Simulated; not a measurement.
# KMgF3 (Pm-3m): relaxations under a series of pressures from a Python script

Aim: relaxations under a series of pressures, for KMgF3 (Pm-3m), run from a script.

Program: an electronic-structure code through its Python package. Level of theory: DFT PBE, plane waves, norm-conserving potentials. These are calculated values, not measurements.

**1. Starting point**

It takes space group Pm-3m (No. 221, cubic). The conventional cell has a = 3.986 Å, b = 3.986 Å, c = 3.986 Å, α = 90.00°, β = 90.00°, γ = 90.00°. Around K (site symmetry m-3m) lie 12 F at 2.82 Å. Around Mg (site symmetry m-3m) lie 6 F at 1.99 Å. F (site symmetry 4/mmm) is surrounded by 2 Mg at 1.99 Å and 4 K at 2.82 Å.

No structure file is read: the coordinates are typed or built in the script.

**2. Script**

Contents of compress_kmgf3.py:

```python
# -*- coding: utf-8 -*-
import dft as az
import numpy as np
import pandas as pd

def edges_and_angles(cell):
    cell = np.asarray(cell)
    a, b, c = np.linalg.norm(cell, axis=1)
    cosines = cell[1] @ cell[2] / (b * c), cell[0] @ cell[2] / (a * c), cell[0] @ cell[1] / (a * b)
    return (a, b, c, *np.degrees(np.arccos(cosines)))


def main():
    crystal = (
        az.Lattice.cubic(3.9859)
        .space_group(221)
        .atom("K", (0.5, 0.5, 0.5))
        .atom("Mg", (0.0, 0.0, 0.0))
        .atom("F", (0.5, 0.0, 0.0))
    )

    calculation = (
        crystal.calculation()
        .kpoints(3, center="monkhorst-pack")
        .occupations("fixed")
        .mixing("broyden")
        .pseudopotentials("nc")
        .accuracy("low")
        .functional("PBE")
        .eigensolver("davidson")
        .scf(self_checks="low")
    )

    rows = []
    for pressure in [-2, 0, 2, 5, 10]:
        result = calculation.relax(cell=True, pressure=pressure, force_tolerance=0.1).run(threads=1, backend="cpu")
        cell = result.lattice.cell_ang
        n_atoms = len(result.lattice.sites)
        volume = abs(np.linalg.det(cell)) / n_atoms
        enthalpy = result.report["free_energy_ev"] / n_atoms + pressure * volume / 160.21766
        rows.append((pressure, volume, enthalpy, *edges_and_angles(cell)))
        print(f"{pressure} GPa done: {volume:.4f} A^3/atom")

    table = pd.DataFrame(rows, columns=["P_GPa", "V_A3_atom", "H_eV_atom", "a", "b", "c", "alpha", "beta", "gamma"])
    print(table.round(4).to_string(index=False))
    p, v = np.array([row[0] for row in rows], float), np.array([row[1] for row in rows])
    print("mean bulk modulus between rows (GPa):", np.round(-np.diff(p) / np.diff(np.log(v)), 1))


if __name__ == "__main__":
    main()
```

**3. The run**

The run is started by

```sh
$ python compress_kmgf3.py
```

The log of the run:

```text
DeckWarning: basis.ecutwfc = 1320 eV, auto-derived from the records' recommended cutoffs: set by F (normal level)
-2 GPa done: 13.7780 A^3/atom
0 GPa done: 13.3323 A^3/atom
2 GPa done: 12.9577 A^3/atom
5 GPa done: 12.4911 A^3/atom
10 GPa done: 11.8687 A^3/atom
 P_GPa  V_A3_atom  H_eV_atom      a      b      c  alpha  beta  gamma
    -2    13.7780  -889.0047 4.0994 4.0994 4.0994   90.0  90.0   90.0
     0    13.3323  -888.8356 4.0547 4.0547 4.0547   90.0  90.0   90.0
     2    12.9577  -888.6714 4.0164 4.0164 4.0164   90.0  90.0   90.0
     5    12.4911  -888.4333 3.9676 3.9676 3.9676   90.0  90.0   90.0
    10    11.8687  -888.0536 3.9005 3.9005 3.9005   90.0  90.0   90.0
mean bulk modulus between rows (GPa): [60.8 70.2 81.8 97.8]
```

(Warnings from the package without file and line.)

It took 30 s on 1 thread of AMD EPYC 9R45 (Zen 5), shared host; peak memory 0.54 GiB.

Lines on the test bed's own set-up are left out of the output.

A comment line of the script is reworded here; the code is as run.

**4. What each run gave**

The 5 runs, in the order started:

| run | pressure asked (GPa) | energy from run 2 (meV/atom) | final volume (Å³/atom) | pressure (GPa) | gap on the mesh (eV) | SCF cycles in all | CPU time (s) |
| --- | --- | --- | --- | --- | --- | --- | --- |
| 1 | -2 | 2.82 | 13.78 | -2.00 | 6.85 | 42 | 8.4 |
| 2 | 0 | 0.00 | 13.33 | 0.03 | 7.09 | 30 | 6 |
| 3 | 2 | 2.35 | 12.96 | 2.04 | 7.30 | 25 | 4.9 |
| 4 | 5 | 12.48 | 12.49 | 5.01 | 7.59 | 24 | 4.9 |
| 5 | 10 | 41.21 | 11.87 | 10.00 | 8.01 | 32 | 5.8 |

**5. The relaxation of run 1, step by step**

Relaxation path:

```
step  energy from step 1 (eV/cell)  largest force component (eV/Å)  pressure (GPa)  volume (Å³)
   1                        0.0000                          0.0000            3.84        63.33
   2                       -0.0341                          0.0000            1.17        65.55
   3                       -0.0288                          0.0000           -1.66        68.41
   4                       -0.0247                          0.0000           -1.98        68.77
   5                       -0.0257                          0.0000           -1.90        68.77
   6                       -0.0243                          0.0000           -1.99        68.89
   7                       -0.0243                          0.0000           -2.00        68.89
```

Step 1 is the start. Steps 5, 7 each repeat the geometry before them on a plane-wave basis chosen anew, so the energy can jump there without any move.

«Before» is this run's own start.

|  | before | after | change |
| --- | --- | --- | --- |
| a (Å) | 3.986 | 4.099 | +2.8 % |
| b (Å) | 3.986 | 4.099 | +2.8 % |
| c (Å) | 3.986 | 4.099 | +2.8 % |
| volume (Å³/atom) | 12.67 | 13.78 | +8.8 % |
| shortest distance (Å) | 1.993 | 2.050 | +2.8 % |
| space group (0.01 Å) | Pm-3m | Pm-3m | same |

Forces and stress were held to the start's 48 operations: a distortion of lower symmetry was not tested.

Under a set pressure the enthalpy E + pV is minimised, so E itself may rise.

**6. Path of the relaxation of run 5**

Step by step:

| step | E - E(step 1) (eV/cell) | largest force component (eV/Å) | pressure (GPa) | volume (Å³) |
| --- | --- | --- | --- | --- |
| 1 | 0.0000 | 0.0000 | 3.84 | 63.33 |
| 2 | 0.0776 | 0.0000 | 7.13 | 61.03 |
| 3 | 0.1788 | 0.0000 | 10.31 | 59.16 |
| 4 | 0.1674 | 0.0000 | 9.99 | 59.34 |
| 5 | 0.1677 | 0.0000 | 10.00 | 59.34 |

Step 1 is the start. Step 5 repeats the geometry before it on a plane-wave basis chosen anew for that cell, so its energy need not be comparable with the rows above.

«Before» is this run's own start.

|  | before | after | change |
| --- | --- | --- | --- |
| a (Å) | 3.986 | 3.901 | -2.1 % |
| b (Å) | 3.986 | 3.901 | -2.1 % |
| c (Å) | 3.986 | 3.901 | -2.1 % |
| volume (Å³/atom) | 12.67 | 11.87 | -6.3 % |
| shortest distance (Å) | 1.993 | 1.950 | -2.1 % |
| space group (0.01 Å) | Pm-3m | Pm-3m | same |

Forces and stress were held to the start's 48 operations: a distortion of lower symmetry was not tested.

Under a set pressure the enthalpy E + pV is minimised, so E itself may rise.

**7. Outcome**

| quantity | value |
| --- | --- |
| bulk modulus between neighbouring pressures | 60.8 to 97.8 GPa |
| runs compared | 5 |
| range of energy | 41.21 meV/atom |

What this shows: The crystal stiffens as it is compressed. The volume falls from 13.78 Å³ an atom at -2 GPa to 11.87 at 10 GPa, by 13.9 %. Between -2 and 0 GPa, -V dP/dV is about 61 GPa, a mean over that step. In run 1, the volume grew by 8.8 % over 4 moves under the -2 GPa asked, and the space group stayed Pm-3m. In run 5, the volume shrank by 6.3 % over 3 moves under the 10 GPa asked, and the space group stayed Pm-3m. Caveats:
- At a fixed pressure a relaxation lowers the enthalpy F + PV, while F alone can rise.
- The k-point mesh is coarse, and energy and stress weren't tested for convergence.
- Symmetry holds the cell in this phase, so another phase that may be stable under pressure is not reached.
